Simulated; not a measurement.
# VSe2 (P-3m1): probes of nuclei, edges and cores

Aim: for VSe2 (P-3m1) in the cell below, make these runs: field gradients and densities at the nuclei; the cell as listed in the source, atoms relaxed.

Program: an electronic-structure code. Level of theory: DFT PBE+U (U_eff = 3.2 eV on V 3d), scalar-relativistic, plane waves, PAW. These are calculated values, not measurements.

The runs add the D3(BJ) dispersion term to the functional named.

### 1 The starting structure

It takes space group C2/m (No. 12, monoclinic). Conventional cell: a = 5.967 Å, b = 3.475 Å, c = 5.884 Å, α = 90.00°, β = 90.71°, γ = 90.00°. Around V (site symmetry 2/m) lie 6 Se at 2.52 to 2.55 Å. Se (site symmetry m) is surrounded by 3 V at 2.52 to 2.55 Å.

Cell or atoms stand a little off a more symmetric structure (P-3m1 at a tolerance of 0.3 Å), so results at this geometry aren't those of that ideal crystal.

Structure file:

```
CELL_PARAMETERS angstrom
3.47455 0.00000 0.00000
0.00000 5.96682 0.03740
0.00000 0.03631 5.88423
ATOMIC_POSITIONS crystal
V 0.00000 0.00000 0.00000
Se 0.00000 0.33643 0.26439
Se 0.50000 0.16358 0.73561
V 0.50000 0.50000 0.00000
Se 0.50000 0.83642 0.26439
Se 0.00000 0.66357 0.73561
```

This cell comes from an earlier session at PBE+U (U_eff = 3.2 eV on V 3d): 20.331 Å³/atom at 0.01 GPa, on a 8×6×6 mesh. The large moments point both ways and cancel.

### 2 Field gradients and densities at the nuclei

input.yaml reads:

```yaml
crystal:
  lattice:
    - [3.4745540572, 0.0, 0.0]
    - [0.0, 5.9668242797, 0.037404845]
    - [0.0, 0.0363121033, 5.8842343901]
  atoms:
    - { symbol: V, position: [0.0, 0.0, 0.0], spin: 1.81 }
    - { symbol: Se, position: [0.0, 0.3364255166, 0.2643895147] }
    - { symbol: Se, position: [0.5, 0.1635752093, 0.7356102792] }
    - { symbol: V, position: [0.5, 0.5, 0.0], spin: -1.81 }
    - { symbol: Se, position: [0.5, 0.8364247907, 0.2643897208] }
    - { symbol: Se, position: [1.0, 0.6635744834, 0.7356104853] }
basis:
  ecutwfc: 420
  ecutrho_ratio: 4
kpoints:
  mp_grid: { grid: [8, 6, 6] }
hamiltonian:
  xc: pbe
  hubbard: { sites: [{ species: V, l: d, u_eff: 3.25 }] }
  dispersion: d3bj
scf:
  occupations: { method: gaussian, width: 0.05 }
  lower_state_search: "off"
output:
  forces: true
  stress: true
  eigenvalues: true
  populations: true
  hubbard: { sites: [{ species: V, l: d }] }
  efg: { contact_densities: true, quadrupole_moments_barn: { V: -0.052 } }
magnetization:
  spin_polarized: true
checkpoint:
  read: start.run
  write: ck
  compress: false
  write_wavefunctions: false
  write_every: 100000
```

The run starts from a saved state of the same cell, the folder start.run.

The run is started by

```sh
> dft run input.yaml --threads 4 --pin off --max-ram 10240MiB --backend cpu --events-out ev --progress --plain --runs-dir out
```

The log of the run:

```text
Warning: RAYON_NUM_THREADS=4 ignored (pool sized by the plan → 4); use --threads N
V: projections on atomic orbitals take those of the free atom [Ne] 3s2 3p6 3d3 4s2, of charge +0.00 (hamiltonian.pseudopotentials.projection_atoms); the dataset's partial waves leave at most 5.8e-7 of an orbital's norm unspanned inside its sphere
Se: projections on atomic orbitals take those of the free atom [Ar] 3d10 4s2 4p4, of charge +0.00 (hamiltonian.pseudopotentials.projection_atoms); the dataset's partial waves leave at most 2.3e-6 of an orbital's norm unspanned inside its sphere
Engine: dft, aarch64-unknown-linux-gnu
Pseudopotentials: kind: paw
Pseudopotential: V, paw, valence charge 13, recommended cutoff 420 eV (normal), V.paw
Pseudopotential: Se, paw, valence charge 16, recommended cutoff 420 eV (normal), Se.paw
Functional definition: PBE
  parameter kappa = 0.804
  parameter beta = 0.06672455060314922
  exchange = pbe_x(kappa = kappa, mu = beta*pi^2/3)
  correlation = pbe_c(beta = beta)
Crystal: 6 atoms, lattice volume = 121.988 Å³
Basis set: ecut = 420 eV, 2367 PW (Γ), exchange–correlation on 48×80×80 points (8 copies of the dense FFT grid, shifted against one another)
Bands: 57, of which v1, the nominal top of the filled ones, is band 45 counted from 1 (44 counted from 0)
Symmetry: 4 space group operations
Space group: P2/m (ITA 10), of the structure as read, at distance tolerance 5.0e-5 Å
Magnetic group: BNS 10.49 (UNI 56), of the structure as read, at distance tolerance 5.0e-5 Å
k-points: 100 of 288
Non-local potential: V, projectors of the file, l = 0: 3, l = 1: 2, l = 2: 3, l = 3: 1
Non-local potential: Se, projectors of the file, l = 0: 2, l = 1: 2, l = 2: 3, l = 3: 1
PAW form: soft (Blöchl's): semilocal exchange-correlation on the pseudo side does not see the compensation charge
PAW one-centre angular grid: V, 590 points (default); XC on 64 Gauss nodes
PAW one-centre angular grid: Se, 590 points (default); XC on 64 Gauss nodes
Initial density: read from a saved state, or passed on in memory by an earlier SCF of this step, an earlier step, the calling program or the single point that the run made first
Starting moments: Σ|m| = 3.62 μB on 2 of 6 sites; this step starts from the density that it was given
Initial wavefunctions: pseudopotential atomic-orbital guess
Functional: x = pbe(κ = 0.804, μ = 0.2195149727645171), c = pbe(β = 0.06672455060314922)
the translation (0.5, 0.5, 0) carries every atom to within crystal.symmetry.tolerance of an atom of its element with the starting moment reversed, but both spin channels are solved: the run starts from a saved state that isn't shown to keep it, or this solve from the single point that its walk made first
iter 1 solved again at ethr=2.02e-7 eV; its pass at ethr=3.10e-3 eV (dr2=1.82e-4 eV) is discarded
SCF iter   1: F=—  HF=-27701.773968 eV  |F-HF|=—  |Δ(HF+E_count)|=         —  Δρ=2.15e-7 (↑2.08e-7 ↓2.15e-7)  dr2=7.01e-10  dr2_m=1.54e-11  M=0.000 μB ∫|m|=4.274 μB  β_m=0.30  ethr=2.02e-7  ⟨swp⟩=3.1  Hψ=63601  notcnv=0
eigensolver tolerance schedule: the retry pair's looser diagonalisation over-reported the residual by 259299.74 of it (diagonalisation noise at an unbounded share of the residual, at the tolerance the schedule requests for it); recorded, not acted on — ethr = c·dr2/N_el stays at c = 1.0e-1
preconditioner: auto → Kerker (q_TF=auto, 2.593 Å⁻¹)  [metal: Δε(μ)=0.031 eV  Ē_g=8.613 eV  σ=0.050 eV  W_gap=0.33  n_scr=38 (ndim 8)  ℏωp=19.6 eV  f_vac=0.019  D(μ)=2.64/eV (n_scr^D=10)]
spin=Collinear: Kerker preconditioning applied to the charge; magnetization (m = ρ↑ − ρ↓) channel mixes plain (no charge-response kernel on spin).
SCF iter   2: F=—  HF=-27701.773971 eV  |F-HF|=—  |Δ(HF+E_count)|=   2.78e-6  Δρ=7.46e-8 (↑7.13e-8 ↓7.46e-8)  dr2=3.78e-11  dr2_m=1.21e-12  M=0.000 μB ∫|m|=4.274 μB  β_m=0.27  ethr=1.00e-12  ⟨swp⟩=6.7  Hψ=45174  notcnv=0
SCF iter   3: F=-27701.773971 eV  HF=-27701.773971 eV  |F-HF|=7.28e-12  |Δ(HF+E_count)|=  3.64e-12  Δρ=5.92e-8 (↑5.79e-8 ↓5.92e-8)  dr2=2.23e-11  dr2_m=7.97e-13  M=0.000 μB ∫|m|=4.274 μB  ethr=1.00e-12  ⟨swp⟩=1.0  Hψ=23622  notcnv=0
SCF 1 converged in 3 iterations: F = -27701.773971 eV  dr2 = 2.23e-11
SCF converged after 3 iterations
Magnetization: 0.0000 μB (45.0000 up, 45.0000 down)
Absolute magnetization: 4.2589 μB (∫|ρ↑−ρ↓|, with the PAW one-centre terms)
Spin contamination: 1.9103 ħ² per cell (⟨S²⟩ above its minimum at these occupations)
Per-site moments (μB) at R_I (Å): [(1.647454141205852, 1.0397459931705095), (0.06766497686156683, 1.0397450086657432), (-0.06766535162470416, 1.0397459931705095), (-1.6474495139370793, 1.0397450086657432), (-0.0676653516247042, 1.0397459931705098), (0.06766497686156672, 1.0397450086657432)]
Free energy (F): -27701.773971 eV
Harris-Foulkes:  -27701.773971 eV  (|F-HF|=7.28e-12)
Internal energy: -27701.770674 eV  (E = F + TS)
E sigma→0 (E₀):  -27701.772322 eV
Entropy (-TS):   -0.003297 eV (-0.549 meV/atom)
Fermi energy:    10.051609 eV
--- Per-component energies (eV) ---
  E_band       = -1847.634446
  E_kinetic    = 1143.645947
  E_local      = -11651.331442  (includes V_loc(G=0)·N_el)
  E_nonlocal   = -2470.148507
  E_hartree    = 5688.334049
  E_xc         = -677.117967
  E_vxc        = -722.517552  (∫ρ·V_xc dr)
  E_hubbard    = 4.810614  (on-site DFT+U / exact-exchange correction)
  E_vhub       = -2.429587  (the Hubbard potential's part of the band-sum identity)
  E_paw        = -9872.378900  (= ΣΔE_a)
  E_vpaw       = 478.480631  (= ΣTr[D̂ρ^β])
  E_aug_tail   = -0.001883  (compensation charges beyond the density's cutoff)
  E_ewald      = -9864.983677
  E_disp       = -2.598910  (pairwise vdW)
  E_smearing   = -0.003297  (= −TS)
  E_closure    = -0.000000  (closes the sum)
  Σ components = -27701.773971   (vs F -27701.773971, Δ=0.00e0)
--- Forces (eV/Å), atoms counted from 1 ---
  atom   1  V      0.00000000     0.00000000     0.00000000
  atom   2  Se     0.00000000    -0.00231551     0.00151100
  atom   3  Se     0.00000000     0.00227713    -0.00150020
  atom   4  V      0.00000000     0.00000000     0.00000000
  atom   5  Se     0.00000000    -0.00227713     0.00150020
  atom   6  Se     0.00000000     0.00231551    -0.00151100
  max |Σ_I F_I| component: 2.17e-19 eV/Å
--- Stress (GPa, compression-positive) ---
       -0.001602       0.000000       0.000000
        0.000000      -0.010154      -0.015768
        0.000000      -0.015766       0.031218
  P = ⅓ Tr σ = 0.0065 GPa (0.065 kbar)
--- PAW observables at the nuclei: V_zz in 10²¹ V/m², potentials from the cell's mean, atoms counted from 1 ---
  atom   1  V  V_zz =    -3.992079   η = 0.5729   by run symmetry: allowed   C_q = +5.0195 MHz
            electrostatic potential = -2690.868132 V   contact ρ = 66000.830670 e/Å³   contact ρ_s (e/Å³): all electrons -1.068580, valence +1.757317
  atom   2  Se V_zz =    +6.900903   η = 0.8593   by run symmetry: allowed
            electrostatic potential = -4711.978821 V   contact ρ = 262889.296895 e/Å³   contact ρ_s (e/Å³): all electrons -0.089849, valence -0.224971
  atom   3  Se V_zz =    +6.900814   η = 0.8594   by run symmetry: allowed
            electrostatic potential = -4711.978821 V   contact ρ = 262889.296906 e/Å³   contact ρ_s (e/Å³): all electrons +0.089853, valence +0.224975
  atom   4  V  V_zz =    -3.992058   η = 0.5729   by run symmetry: allowed   C_q = +5.0194 MHz
            electrostatic potential = -2690.868139 V   contact ρ = 66000.830716 e/Å³   contact ρ_s (e/Å³): all electrons +1.068577, valence -1.757315
  atom   5  Se V_zz =    +6.900814   η = 0.8594   by run symmetry: allowed
            electrostatic potential = -4711.978821 V   contact ρ = 262889.296906 e/Å³   contact ρ_s (e/Å³): all electrons +0.089853, valence +0.224975
  atom   6  Se V_zz =    +6.900903   η = 0.8593   by run symmetry: allowed
            electrostatic potential = -4711.978821 V   contact ρ = 262889.296895 e/Å³   contact ρ_s (e/Å³): all electrons -0.089849, valence -0.224971
--- Band table (eV; the first three rows and the last of 200) ---
  k-point 0 ↑: bands = ["-54.7916", "-53.0644", "-37.0201", "-37.0195", "-37.0159", "-37.0155", "-37.0102", "-37.0097", "-37.0031", "-37.0031", "-37.0028", "-37.0026", "-36.9913", "-36.9906", "-36.9884", "-36.9876", "-36.9819", "-36.9817", "-36.9743", "-36.9735", "-36.9675", "-36.9672", "-28.7283", "-28.6397", "-28.5332", "-27.3719", "-26.9595", "-26.4323", "-3.8361", "-2.2736", "-2.0083", "-1.8739", "4.8139", "4.9214", "6.3890", "7.5856", "7.6108", "7.7380", "8.1630", "8.5584", "8.9702", "9.0863", "9.3549", "10.7990", "10.9536", "11.0648", "11.1754", "12.0040", "12.8580", "13.0856", "13.5556", "14.0697", "14.1162", "14.1293", "16.3066", "16.5258", "16.6976"]
  k-point 1 ↑: bands = ["-54.7916", "-53.0644", "-37.0201", "-37.0195", "-37.0158", "-37.0155", "-37.0103", "-37.0096", "-37.0032", "-37.0031", "-37.0028", "-37.0025", "-36.9913", "-36.9906", "-36.9883", "-36.9876", "-36.9819", "-36.9817", "-36.9743", "-36.9736", "-36.9675", "-36.9673", "-28.7283", "-28.6397", "-28.5332", "-27.3719", "-26.9595", "-26.4323", "-3.7577", "-2.4109", "-2.0336", "-1.8420", "4.8909", "5.1228", "6.0840", "7.5483", "7.6841", "8.0355", "8.1771", "8.6466", "9.0667", "9.0986", "9.3697", "9.9795", "10.9851", "11.0926", "11.1557", "12.1159", "12.8654", "13.1680", "13.6613", "13.9725", "14.1461", "14.1878", "16.0624", "16.4211", "16.9227"]
  k-point 2 ↑: bands = ["-54.7916", "-53.0644", "-37.0201", "-37.0195", "-37.0158", "-37.0156", "-37.0103", "-37.0096", "-37.0033", "-37.0030", "-37.0029", "-37.0024", "-36.9914", "-36.9906", "-36.9882", "-36.9877", "-36.9818", "-36.9817", "-36.9743", "-36.9737", "-36.9675", "-36.9673", "-28.7283", "-28.6397", "-28.5332", "-27.3719", "-26.9595", "-26.4323", "-3.5350", "-2.7476", "-2.0651", "-1.7940", "4.8549", "5.6503", "5.9478", "7.5928", "7.6713", "8.2077", "8.3185", "8.6313", "8.9655", "9.2095", "9.2406", "9.4423", "10.8377", "10.9393", "11.2074", "12.2011", "12.8152", "13.2669", "13.7720", "13.9606", "14.2599", "14.3834", "15.4508", "16.6153", "16.6879"]
  k-point 99 ↓: bands = ["-54.7892", "-53.0623", "-37.0190", "-37.0186", "-37.0165", "-37.0159", "-37.0090", "-37.0087", "-37.0037", "-37.0035", "-37.0028", "-37.0026", "-36.9911", "-36.9908", "-36.9888", "-36.9878", "-36.9810", "-36.9808", "-36.9748", "-36.9738", "-36.9664", "-36.9661", "-28.7216", "-28.6783", "-28.5293", "-27.3647", "-27.0021", "-26.4281", "-2.1200", "-2.0587", "-1.8810", "-1.8005", "4.8059", "4.9709", "5.4959", "5.5082", "7.5840", "7.6142", "7.7580", "8.0421", "9.0317", "9.1196", "9.1738", "9.2222", "9.5598", "9.6710", "11.5703", "12.6397", "12.9133", "13.1243", "13.5283", "13.7765", "14.3247", "14.4470", "15.5545", "15.5995", "16.1292"]
Occupation matrices written to <dir>
--- Löwdin populations: 6 sites ---
  site symbol       q [e]    m [muB]
     0      V     12.2222     1.9637
     1     Se     16.3060     0.1219
     2     Se     16.3060    -0.1219
     3      V     12.2222    -1.9637
     4     Se     16.3060    -0.1219
     5     Se     16.3060     0.1219
  spilling = 0.003682 (of n_electrons = 90.000000)
--- Occupation matrices: 2 shells (run DFT+U table (all-electron-ortho-atomic); ε = 1.81e-4) ---
  V0 d_3D: site group C2h (2/m)
  V0 d_3D up     Tr n = 2.8244  λ = 0.169 0.408 0.460 0.891 0.896  [z2 0.89 (T2g 0.99) Ag(1.00) | yz 0.57 (Eg 0.98) Ag(1.00) | xz 0.59 (Eg 0.99) Bg(1.00) | xy 0.59 (T2g 0.99) Bg(1.00) | x2-y2 0.48 (T2g 0.99) Ag(1.00)]
  V0 d_3D dn     Tr n = 0.8835  λ = 0.070 0.074 0.103 0.303 0.333  [xy 0.77 (T2g 0.99) Bg(1.00) | x2-y2 0.68 (T2g 1.00) Ag(1.00) | z2 0.95 (T2g 1.00) Ag(1.00) | yz 0.69 (Eg 0.99) Ag(1.00) | xz 0.77 (Eg 0.99) Bg(1.00)]
  V3 d_3D: site group C2h (2/m)
  V3 d_3D up     Tr n = 0.8835  λ = 0.070 0.074 0.103 0.303 0.333  [xy 0.77 (T2g 0.99) Bg(1.00) | x2-y2 0.68 (T2g 1.00) Ag(1.00) | z2 0.95 (T2g 1.00) Ag(1.00) | yz 0.69 (Eg 0.99) Ag(1.00) | xz 0.77 (Eg 0.99) Bg(1.00)]
  V3 d_3D dn     Tr n = 2.8244  λ = 0.169 0.408 0.460 0.891 0.896  [z2 0.89 (T2g 0.99) Ag(1.00) | yz 0.57 (Eg 0.98) Ag(1.00) | xz 0.59 (Eg 0.99) Bg(1.00) | xy 0.59 (T2g 0.99) Bg(1.00) | x2-y2 0.48 (T2g 0.99) Ag(1.00)]
  Tr n, λ and their labels are of the run-group-symmetrised matrices; stabiliser: 8 of 16 elements of G0×{1,Θ} (closed), max defect 4.7e-6 at τ = 3.8e-5
```

It took 22 s on 4 threads of Arm Neoverse V1, shared host; peak memory 1.3 GiB.

Result: volume 20.331 Å³/atom, pressure 0.01 GPa, no gap, moments in the atoms' spheres V 1.65, -1.65; Se 0.07, -0.07 μB.

| site | Vzz (10²¹ V/m²) | η | isotope | CQ (MHz) |
| --- | --- | --- | --- | --- |
| V1 | -3.992 | 0.57 | 51V | 5.02 |
| Se2 | 6.901 | 0.86 | - | - |
| Se3 | 6.901 | 0.86 | - | - |
| V4 | -3.992 | 0.57 | 51V | 5.02 |
| Se5 | 6.901 | 0.86 | - | - |
| Se6 | 6.901 | 0.86 | - | - |

(Part 1 of 2 ends here.)
